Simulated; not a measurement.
**WNH2 (sextet): PBE, r2SCAN, PBE0, B3LYP, wB97M-V, B2PLYP over vertical spin and charge gaps, def2-TZVPP**

How well do these functionals follow the top wave-function level for WNH2 (sextet) over vertical spin and charge gaps?

Program: an electronic-structure code, Gaussian basis. Level of theory: def2-TZVPP, all electrons in the functionals, frozen cores in the correlation of double hybrids and RPA. These are calculated values, not measurements.

To be run: PBE, r2SCAN, PBE0, B3LYP, wB97M-V, B2PLYP, at charge 0, sextet; charge 0, quartet; charge 0, octet; charge 1, quintet; charge 1, septet.

7 further runs of the same task are left out: 2 for a known fault of the program, 5 set aside as unsound or not needed.

## 1. What is computed

The geometry is a PBE0/def2-TZVP stationary point (not a proven minimum). No spin-orbit coupling is included. Elements past krypton take def2 core potentials.

4 atoms, charge 0, spin multiplicity 6.

Atoms are counted from 1 here; the program's logs count them from 0.

Bond lengths: W1–N2 1.963 Å, N2–H3 1.010 Å, N2–H4 1.010 Å. Angles: W1–N2–H3 124.3°, W1–N2–H4 124.3°, H3–N2–H4 111.3°.

No dispersion term is added; wB97M-V holds VV10 nonlocal correlation. B3LYP takes the VWN-RPA correlation.

The geometry shown and the zero of energy belong to the point charge 0, sextet. The yardstick, UCCSD(T), and other wave-function levels (R restricted, U unrestricted, valence and pair active spaces) come from earlier runs.

## 2. PBE, charge 0, sextet

The input, in.yaml:

```yaml
crystal:
  periodic: [false, false, false]
  atoms:
    - {symbol: W, position_ang: [0.000000, 0.000000, 0.163075]}
    - {symbol: N, position_ang: [0.000000, 0.000000, -1.799428]}
    - {symbol: H, position_ang: [0.000000, 0.833754, -2.369029]}
    - {symbol: H, position_ang: [0.000000, -0.833754, -2.369029]}
basis:
  gaussian: {orbitals: def2-TZVPP}
magnetization: {spin_polarized: true, initial_magnetization: 5}
hamiltonian: {xc: {name: PBE}}
output: {orbitals: {seedname: orbitals}}
```

On the command line:

```
dft run in.yaml --threads 2 --pin off --events-out ev --progress --plain --max-ram 24576MiB --backend cuda --devices 0, --max-vram 18GiB
```

Output (excerpt; [...] marks lines left out):

```text
Functional definition: PBE
  name "PBE"
  cite "Perdew, Burke & Ernzerhof, Phys. Rev. Lett. 77, 3865 (1996) doi:10.1103/PhysRevLett.77.3865"
  parent pbe
[...]
608 factors; their error is unknown
[...]
mean field -3345.04876486 eV, -122.9282747531 hartree, gradient 1.2e-5 eV, S^2 8.758419; 4 other end points of the search recorded, 0 dependent functions left out
reference -3345.04880512 eV, -122.9282762325 hartree; 14, 9 occupied and 101, 106 virtual orbitals, 608 factors
Total energy: -3345.04880512 eV, -122.9282762325 hartree
```

It took 9.5 s on 1 × H100 (card shared with other runs) with 2 threads of AMD EPYC 7R13, shared host; peak host memory 0.77 GiB.

From the report: ⟨S²⟩ of the determinant 8.758 (pure sextet: 8.75).

## 3. PBE, charge 0, quartet

Edit in.yaml of step 2 so:

```diff
@@ -9,3 +9,3 @@
   gaussian: {orbitals: def2-TZVPP}
-magnetization: {spin_polarized: true, initial_magnetization: 5}
+magnetization: {spin_polarized: true, initial_magnetization: 3}
 hamiltonian: {xc: {name: PBE}}
```

Same command.

Output (excerpt; [...] marks lines left out):

```text
Functional definition: PBE
  name "PBE"
  cite "Perdew, Burke & Ernzerhof, Phys. Rev. Lett. 77, 3865 (1996) doi:10.1103/PhysRevLett.77.3865"
  parent pbe
[...]
608 factors; their error is unknown
[...]
mean field -3345.02726290 eV, -122.9274845707 hartree, gradient 3.1e-6 eV, S^2 3.817399; 15 other end points of the search recorded, 0 dependent functions left out
reference -3345.02729852 eV, -122.9274858798 hartree; 13, 10 occupied and 102, 105 virtual orbitals, 608 factors
Total energy: -3345.02729852 eV, -122.9274858798 hartree
```

It took 13 s on 1 × H100 (card shared with other runs) with 2 threads of AMD EPYC 7R13, shared host; peak host memory 0.77 GiB.

From the report: ⟨S²⟩ of the determinant 3.817 (pure quartet: 3.75).

From charge 0, sextet: +2.1 kJ/mol.

## 4. PBE, charge 0, octet

Edit in.yaml of step 3 so:

```diff
@@ -9,3 +9,3 @@
   gaussian: {orbitals: def2-TZVPP}
-magnetization: {spin_polarized: true, initial_magnetization: 3}
+magnetization: {spin_polarized: true, initial_magnetization: 7}
 hamiltonian: {xc: {name: PBE}}
```

Launched as before.

Output (excerpt; [...] marks lines left out):

```text
Functional definition: PBE
  name "PBE"
  cite "Perdew, Burke & Ernzerhof, Phys. Rev. Lett. 77, 3865 (1996) doi:10.1103/PhysRevLett.77.3865"
  parent pbe
[...]
608 factors; their error is unknown
[...]
mean field -3340.38567357 eV, -122.7569093088 hartree, gradient 8.0e-5 eV, S^2 15.753015; 7 other end points of the search recorded, 0 dependent functions left out
reference -3340.38571459 eV, -122.7569108164 hartree; 15, 8 occupied and 100, 107 virtual orbitals, 608 factors
Total energy: -3340.38571459 eV, -122.7569108164 hartree
```

Wall time 6 s (1 × H100 (card shared with other runs) with 2 threads of AMD EPYC 7R13, shared host); peak host memory 0.76 GiB.

From the report: ⟨S²⟩ of the determinant 15.753 (pure octet: 15.75).

From charge 0, sextet: +449.9 kJ/mol.

## 5. PBE, charge 1, quintet

Edit in.yaml of step 4 so:

```diff
@@ -9,3 +9,4 @@
   gaussian: {orbitals: def2-TZVPP}
-magnetization: {spin_polarized: true, initial_magnetization: 7}
+total_charge: 1
+magnetization: {spin_polarized: true, initial_magnetization: 4}
 hamiltonian: {xc: {name: PBE}}
```

Launched as before.

Output (excerpt; [...] marks lines left out):

```text
Functional definition: PBE
  name "PBE"
  cite "Perdew, Burke & Ernzerhof, Phys. Rev. Lett. 77, 3865 (1996) doi:10.1103/PhysRevLett.77.3865"
  parent pbe
[...]
608 factors; their error is unknown
[...]
mean field -3338.56477290 eV, -122.6899924437 hartree, gradient 4.2e-5 eV, S^2 6.071837; 10 other end points of the search recorded, 0 dependent functions left out
reference -3338.56481553 eV, -122.6899940103 hartree; 13, 9 occupied and 102, 106 virtual orbitals, 608 factors
Total energy: -3338.56481553 eV, -122.6899940103 hartree
```

It took 41 s on 1 × H100 (card shared with other runs) with 2 threads of AMD EPYC 7R13, shared host; peak host memory 0.77 GiB.

From the report: ⟨S²⟩ of the determinant 6.072 (pure quintet: 6.00).

From charge 0, sextet: +625.6 kJ/mol.

## 6. PBE, charge 1, septet

Edit in.yaml of step 5 so:

```diff
@@ -10,3 +10,3 @@
 total_charge: 1
-magnetization: {spin_polarized: true, initial_magnetization: 4}
+magnetization: {spin_polarized: true, initial_magnetization: 6}
 hamiltonian: {xc: {name: PBE}}
```

Launched as before.

Output (excerpt; [...] marks lines left out):

```text
Functional definition: PBE
  name "PBE"
  cite "Perdew, Burke & Ernzerhof, Phys. Rev. Lett. 77, 3865 (1996) doi:10.1103/PhysRevLett.77.3865"
  parent pbe
[...]
608 factors; their error is unknown
[...]
mean field -3335.54229168 eV, -122.5789183076 hartree, gradient 3.2e-5 eV, S^2 12.003905; 0 other end points of the search recorded, 0 dependent functions left out
reference -3335.54233685 eV, -122.5789199673 hartree; 14, 8 occupied and 101, 107 virtual orbitals, 608 factors
Total energy: -3335.54233685 eV, -122.5789199673 hartree
```

Run time: 3 s. Hardware: 1 × H100 (card shared with other runs) with 2 threads of AMD EPYC 7R13, shared host; peak host memory 0.76 GiB.

From the report: ⟨S²⟩ of the determinant 12.004 (pure septet: 12.00).

From charge 0, sextet: +917.2 kJ/mol.

## 7. r2SCAN, charge 0, sextet

Edit in.yaml of step 6 so:

```diff
@@ -9,5 +9,4 @@
   gaussian: {orbitals: def2-TZVPP}
-total_charge: 1
-magnetization: {spin_polarized: true, initial_magnetization: 6}
-hamiltonian: {xc: {name: PBE}}
-output: {orbitals: {seedname: orbitals}}
+magnetization: {spin_polarized: true, initial_magnetization: 5}
+hamiltonian: {xc: {name: r2SCAN}}
+output: {forces: true}
```

Launched as before.

Output:

```text
Functional definition: r2SCAN
  name "r2SCAN"
  cite "Furness, Kaplan, Ning, Perdew & Sun, J. Phys. Chem. Lett. 11, 8208 (2020) doi:10.1021/acs.jpclett.0c02405"
  cite "Furness, Kaplan, Ning, Perdew & Sun, J. Phys. Chem. Lett. 11, 9248 (2020) doi:10.1021/acs.jpclett.0c03077"
  parent r2scan
  parameter k0 = 0.174
  parameter k1 = 0.065
  parameter a1 = 4.9479
  exchange = r2scan_x(k0 = k0, k1 = k1, a1 = a1)
  correlation = r2scan_c
608 factors; their error is unknown
mean field evaluation 1: about -3336.3793 eV, gradient 5.0e1 eV
mean field evaluation 2: about -3261.6050 eV, gradient 1.1e2 eV
mean field evaluation 4: about -3345.8360 eV, gradient 9.2e0 eV
mean field evaluation 8: about -3346.3160 eV, gradient 1.6e-1 eV
mean field evaluation 16: about -3346.3103 eV, gradient 3.4e-5 eV
mean field evaluation 32: about -3346.1363 eV, gradient 5.1e0 eV
mean field -3346.31025475 eV, -122.9746336515 hartree, gradient 4.1e-5 eV, S^2 8.762492; 4 other end points of the search recorded, 0 dependent functions left out
the calculation of the forces begins
reference -3346.31027090 eV, -122.9746342449 hartree; 14, 9 occupied and 101, 106 virtual orbitals, 608 factors
Total energy: -3346.31027090 eV, -122.9746342449 hartree
Atom 0 at     0.000000     0.000000     0.163075 Å, force    -0.000000     0.000000     0.057333 eV/Å
Atom 1 at     0.000000     0.000000    -1.799428 Å, force     0.000000     0.000000     0.010501 eV/Å
Atom 2 at     0.000000     0.833754    -2.369029 Å, force    -0.000000     0.023912    -0.033917 eV/Å
Atom 3 at     0.000000    -0.833754    -2.369029 Å, force    -0.000000    -0.023912    -0.033917 eV/Å
Dipole moment:    -0.000000    -0.000000    -0.026367 e Å
```

Wall time 11 s (1 × H100 (card shared with other runs) with 2 threads of AMD EPYC 7R13, shared host); peak host memory 0.8 GiB.

From the report: ⟨S²⟩ of the determinant 8.762 (pure sextet: 8.75).

## 8. r2SCAN, charge 0, quartet

Edit in.yaml of step 7 so:

```diff
@@ -9,3 +9,3 @@
   gaussian: {orbitals: def2-TZVPP}
-magnetization: {spin_polarized: true, initial_magnetization: 5}
+magnetization: {spin_polarized: true, initial_magnetization: 3}
 hamiltonian: {xc: {name: r2SCAN}}
```

Same command.

Output:

```text
Functional definition: r2SCAN
  name "r2SCAN"
  cite "Furness, Kaplan, Ning, Perdew & Sun, J. Phys. Chem. Lett. 11, 8208 (2020) doi:10.1021/acs.jpclett.0c02405"
  cite "Furness, Kaplan, Ning, Perdew & Sun, J. Phys. Chem. Lett. 11, 9248 (2020) doi:10.1021/acs.jpclett.0c03077"
  parent r2scan
  parameter k0 = 0.174
  parameter k1 = 0.065
  parameter a1 = 4.9479
  exchange = r2scan_x(k0 = k0, k1 = k1, a1 = a1)
  correlation = r2scan_c
608 factors; their error is unknown
mean field evaluation 1: about -3336.4872 eV, gradient 4.8e1 eV
mean field evaluation 2: about -3254.1230 eV, gradient 1.2e2 eV
mean field evaluation 4: about -3344.9427 eV, gradient 1.3e1 eV
mean field evaluation 8: about -3345.9011 eV, gradient 2.1e-1 eV
mean field evaluation 16: about -3345.9011 eV, gradient 1.8e-3 eV
mean field evaluation 32: about -3345.9130 eV, gradient 9.1e-5 eV
mean field evaluation 64: about -3344.3913 eV, gradient 9.0e0 eV
mean field evaluation 96: about -3345.3880 eV, gradient 1.3e-1 eV
mean field evaluation 128: about -3345.8908 eV, gradient 1.7e0 eV
mean field evaluation 160: about -3344.6404 eV, gradient 7.0e0 eV
mean field evaluation 192: about -3345.7741 eV, gradient 2.2e0 eV
mean field -3345.91303748 eV, -122.9600361862 hartree, gradient 8.8e-6 eV, S^2 4.148642; 22 other end points of the search recorded, 0 dependent functions left out
the calculation of the forces begins
reference -3345.91305673 eV, -122.9600368936 hartree; 13, 10 occupied and 102, 105 virtual orbitals, 608 factors
WARN: the results are in doubt because the forces break the atoms' symmetry
Total energy: -3345.91305673 eV, -122.9600368936 hartree
Atom 0 at     0.000000     0.000000     0.163075 Å, force    -0.023095     0.000000    -1.690528 eV/Å
Atom 1 at     0.000000     0.000000    -1.799428 Å, force     0.102668     0.000000     1.710025 eV/Å
Atom 2 at     0.000000     0.833754    -2.369029 Å, force    -0.039787     0.168438    -0.009749 eV/Å
Atom 3 at     0.000000    -0.833754    -2.369029 Å, force    -0.039787    -0.168438    -0.009749 eV/Å
Dipole moment:     0.095295    -0.000000    -0.272955 e Å
In doubt: the forces break the atoms' symmetry
```

Run time: 13 s. Hardware: 1 × H100 (card shared with other runs) with 2 threads of AMD EPYC 7R13, shared host; peak host memory 0.81 GiB.

From the report: ⟨S²⟩ of the determinant 4.149 (pure quartet: 3.75). The program marks this result as in doubt; its last lines say why.

From charge 0, sextet: +38.3 kJ/mol.

## 9. r2SCAN, charge 0, octet

Edit in.yaml of step 8 so:

```diff
@@ -9,4 +9,3 @@
   gaussian: {orbitals: def2-TZVPP}
-magnetization: {spin_polarized: true, initial_magnetization: 3}
+magnetization: {spin_polarized: true, initial_magnetization: 7}
 hamiltonian: {xc: {name: r2SCAN}}
-output: {forces: true}
```

Same command.

Output (excerpt; [...] marks lines left out):

```text
Functional definition: r2SCAN
  name "r2SCAN"
  cite "Furness, Kaplan, Ning, Perdew & Sun, J. Phys. Chem. Lett. 11, 8208 (2020) doi:10.1021/acs.jpclett.0c02405"
  cite "Furness, Kaplan, Ning, Perdew & Sun, J. Phys. Chem. Lett. 11, 9248 (2020) doi:10.1021/acs.jpclett.0c03077"
  parent r2scan
[...]
608 factors; their error is unknown
[...]
mean field -3341.91099902 eV, -122.8129639854 hartree, gradient 4.4e-5 eV, S^2 15.756304; 7 other end points of the search recorded, 0 dependent functions left out
reference -3341.91101579 eV, -122.8129646015 hartree; 15, 8 occupied and 100, 107 virtual orbitals, 608 factors
Total energy: -3341.91101579 eV, -122.8129646015 hartree
```

It took 5.5 s on 1 × H100 (card shared with other runs) with 2 threads of AMD EPYC 7R13, shared host; peak host memory 0.8 GiB.

From the report: ⟨S²⟩ of the determinant 15.756 (pure octet: 15.75).

From charge 0, sextet: +424.5 kJ/mol.

## 10. r2SCAN, charge 1, quintet

Edit in.yaml of step 9 so:

```diff
@@ -9,3 +9,4 @@
   gaussian: {orbitals: def2-TZVPP}
-magnetization: {spin_polarized: true, initial_magnetization: 7}
+total_charge: 1
+magnetization: {spin_polarized: true, initial_magnetization: 4}
 hamiltonian: {xc: {name: r2SCAN}}
```

Same command.

Output (excerpt; [...] marks lines left out):

```text
Functional definition: r2SCAN
  name "r2SCAN"
  cite "Furness, Kaplan, Ning, Perdew & Sun, J. Phys. Chem. Lett. 11, 8208 (2020) doi:10.1021/acs.jpclett.0c02405"
  cite "Furness, Kaplan, Ning, Perdew & Sun, J. Phys. Chem. Lett. 11, 9248 (2020) doi:10.1021/acs.jpclett.0c03077"
  parent r2scan
[...]
608 factors; their error is unknown
[...]
mean field -3339.74256665 eV, -122.7332755655 hartree, gradient 4.6e-5 eV, S^2 6.122191; 5 other end points of the search recorded, 0 dependent functions left out
reference -3339.74258185 eV, -122.7332761240 hartree; 13, 9 occupied and 102, 106 virtual orbitals, 608 factors
Total energy: -3339.74258185 eV, -122.7332761240 hartree
```

It took 29 s on 1 × H100 (card shared with other runs) with 2 threads of AMD EPYC 7R13, shared host; peak host memory 0.8 GiB.

From the report: ⟨S²⟩ of the determinant 6.122 (pure quintet: 6.00).

From charge 0, sextet: +633.7 kJ/mol.

## 11. r2SCAN, charge 1, septet

Edit in.yaml of step 10 so:

```diff
@@ -10,3 +10,4 @@
 total_charge: 1
-magnetization: {spin_polarized: true, initial_magnetization: 4}
+magnetization: {spin_polarized: true, initial_magnetization: 6}
 hamiltonian: {xc: {name: r2SCAN}}
+output: {forces: true}
```

Launched as before.

Output:

```text
Functional definition: r2SCAN
  name "r2SCAN"
  cite "Furness, Kaplan, Ning, Perdew & Sun, J. Phys. Chem. Lett. 11, 8208 (2020) doi:10.1021/acs.jpclett.0c02405"
  cite "Furness, Kaplan, Ning, Perdew & Sun, J. Phys. Chem. Lett. 11, 9248 (2020) doi:10.1021/acs.jpclett.0c03077"
  parent r2scan
  parameter k0 = 0.174
  parameter k1 = 0.065
  parameter a1 = 4.9479
  exchange = r2scan_x(k0 = k0, k1 = k1, a1 = a1)
  correlation = r2scan_c
608 factors; their error is unknown
mean field evaluation 1: about -3326.8853 eV, gradient 5.0e1 eV
mean field evaluation 2: about -3314.8348 eV, gradient 7.0e1 eV
mean field evaluation 4: about -3337.0220 eV, gradient 4.2e0 eV
mean field evaluation 8: about -3337.1016 eV, gradient 1.8e-1 eV
mean field evaluation 16: about -3337.1017 eV, gradient 3.5e-5 eV
mean field -3337.10171112 eV, -122.6362259147 hartree, gradient 3.5e-5 eV, S^2 12.007351; 0 other end points of the search recorded, 0 dependent functions left out
the calculation of the forces begins
reference -3337.10172780 eV, -122.6362265278 hartree; 14, 8 occupied and 101, 107 virtual orbitals, 608 factors
Total energy: -3337.10172780 eV, -122.6362265278 hartree
Atom 0 at     0.000000     0.000000     0.163075 Å, force    -0.000000     0.000000     4.660696 eV/Å
Atom 1 at     0.000000     0.000000    -1.799428 Å, force     0.000000     0.000000    -3.570679 eV/Å
Atom 2 at     0.000000     0.833754    -2.369029 Å, force    -0.000000     0.485545    -0.545009 eV/Å
Atom 3 at     0.000000    -0.833754    -2.369029 Å, force     0.000000    -0.485545    -0.545009 eV/Å
Dipole moment:    -0.000000    -0.000000    -0.826558 e Å
```

Wall time 2.6 s (1 × H100 (card shared with other runs) with 2 threads of AMD EPYC 7R13, shared host); peak host memory 0.8 GiB.

From the report: ⟨S²⟩ of the determinant 12.007 (pure septet: 12.00).

From charge 0, sextet: +888.5 kJ/mol.

## 12. PBE0, charge 0, sextet

Edit in.yaml of step 11 so:

```diff
@@ -9,5 +9,4 @@
   gaussian: {orbitals: def2-TZVPP}
-total_charge: 1
-magnetization: {spin_polarized: true, initial_magnetization: 6}
-hamiltonian: {xc: {name: r2SCAN}}
-output: {forces: true}
+magnetization: {spin_polarized: true, initial_magnetization: 5}
+hamiltonian: {xc: {name: PBE0}}
+output: {forces: true, orbitals: {seedname: orbitals}}
```

Launched as before.

Output (excerpt; [...] marks lines left out):

```text
Functional definition: PBE0
  name "PBE0"
  cite "Adamo & Barone, J. Chem. Phys. 110, 6158 (1999) doi:10.1063/1.478522"
  cite "Perdew, Burke & Ernzerhof, Phys. Rev. Lett. 77, 3865 (1996) doi:10.1103/PhysRevLett.77.3865"
  parent pbe
[...]
673 factors; their error is unknown
[...]
mean field -3344.00737043 eV, -122.8900042138 hartree, gradient 3.7e-5 eV, S^2 8.759348; 1 other end points of the search recorded, 0 dependent functions left out
[...]
Total energy: -3344.00740063 eV, -122.8900053235 hartree
Atom 0 at     0.000000     0.000000     0.163075 Å, force    -0.000000    -0.000000    -0.049005 eV/Å
Atom 1 at     0.000000     0.000000    -1.799428 Å, force     0.000000     0.000000     0.043836 eV/Å
Atom 2 at     0.000000     0.833754    -2.369029 Å, force    -0.000000    -0.030974     0.002585 eV/Å
Atom 3 at     0.000000    -0.833754    -2.369029 Å, force    -0.000000     0.030974     0.002585 eV/Å
Dipole moment:    -0.000000    -0.000000     0.009223 e Å
```

Wall time 10 s (1 × H100 (card shared with other runs) with 2 threads of AMD EPYC 7R13, shared host); peak host memory 0.79 GiB.

From the report: ⟨S²⟩ of the determinant 8.759 (pure sextet: 8.75).

## 13. PBE0, charge 0, quartet

Edit in.yaml of step 12 so:

```diff
@@ -9,3 +9,3 @@
   gaussian: {orbitals: def2-TZVPP}
-magnetization: {spin_polarized: true, initial_magnetization: 5}
+magnetization: {spin_polarized: true, initial_magnetization: 3}
 hamiltonian: {xc: {name: PBE0}}
```

Launched as before.

Output (excerpt; [...] marks lines left out):

```text
Functional definition: PBE0
  name "PBE0"
  cite "Adamo & Barone, J. Chem. Phys. 110, 6158 (1999) doi:10.1063/1.478522"
  cite "Perdew, Burke & Ernzerhof, Phys. Rev. Lett. 77, 3865 (1996) doi:10.1103/PhysRevLett.77.3865"
  parent pbe
[...]
673 factors; their error is unknown
[...]
mean field -3343.76413546 eV, -122.8810654933 hartree, gradient 5.2e-6 eV, S^2 3.868967; 3 other end points of the search recorded, 0 dependent functions left out
[...]
Total energy: -3343.76416250 eV, -122.8810664870 hartree
Atom 0 at     0.000000     0.000000     0.163075 Å, force    -0.000000    -0.000000    -2.296435 eV/Å
Atom 1 at     0.000000     0.000000    -1.799428 Å, force     0.000000     0.000000     2.206319 eV/Å
Atom 2 at     0.000000     0.833754    -2.369029 Å, force    -0.000000     0.157244     0.045058 eV/Å
Atom 3 at     0.000000    -0.833754    -2.369029 Å, force    -0.000000    -0.157244     0.045058 eV/Å
Dipole moment:    -0.000000    -0.000000    -0.269338 e Å
```

It took 4.8 s on 1 × H100 (card shared with other runs) with 2 threads of AMD EPYC 7R13, shared host; peak host memory 0.78 GiB.

From the report: ⟨S²⟩ of the determinant 3.869 (pure quartet: 3.75).

From charge 0, sextet: +23.5 kJ/mol.

## 14. PBE0, charge 0, octet

Edit in.yaml of step 13 so:

```diff
@@ -9,4 +9,4 @@
   gaussian: {orbitals: def2-TZVPP}
-magnetization: {spin_polarized: true, initial_magnetization: 3}
+magnetization: {spin_polarized: true, initial_magnetization: 7}
 hamiltonian: {xc: {name: PBE0}}
-output: {forces: true, orbitals: {seedname: orbitals}}
+output: {orbitals: {seedname: orbitals}}
```

Same command.

Output (excerpt; [...] marks lines left out):

```text
Functional definition: PBE0
  name "PBE0"
  cite "Adamo & Barone, J. Chem. Phys. 110, 6158 (1999) doi:10.1063/1.478522"
  cite "Perdew, Burke & Ernzerhof, Phys. Rev. Lett. 77, 3865 (1996) doi:10.1103/PhysRevLett.77.3865"
  parent pbe
[...]
673 factors; their error is unknown
[...]
mean field -3339.57514929 eV, -122.7271230912 hartree, gradient 3.7e-5 eV, S^2 15.754253; 2 other end points of the search recorded, 0 dependent functions left out
reference -3339.57518172 eV, -122.7271242829 hartree; 15, 8 occupied and 100, 107 virtual orbitals, 673 factors
Total energy: -3339.57518172 eV, -122.7271242829 hartree
```

Run time: 4 s. Hardware: 1 × H100 (card shared with other runs) with 2 threads of AMD EPYC 7R13, shared host; peak host memory 0.77 GiB.

From the report: ⟨S²⟩ of the determinant 15.754 (pure octet: 15.75).

From charge 0, sextet: +427.6 kJ/mol.

[end of part 1 of 3]
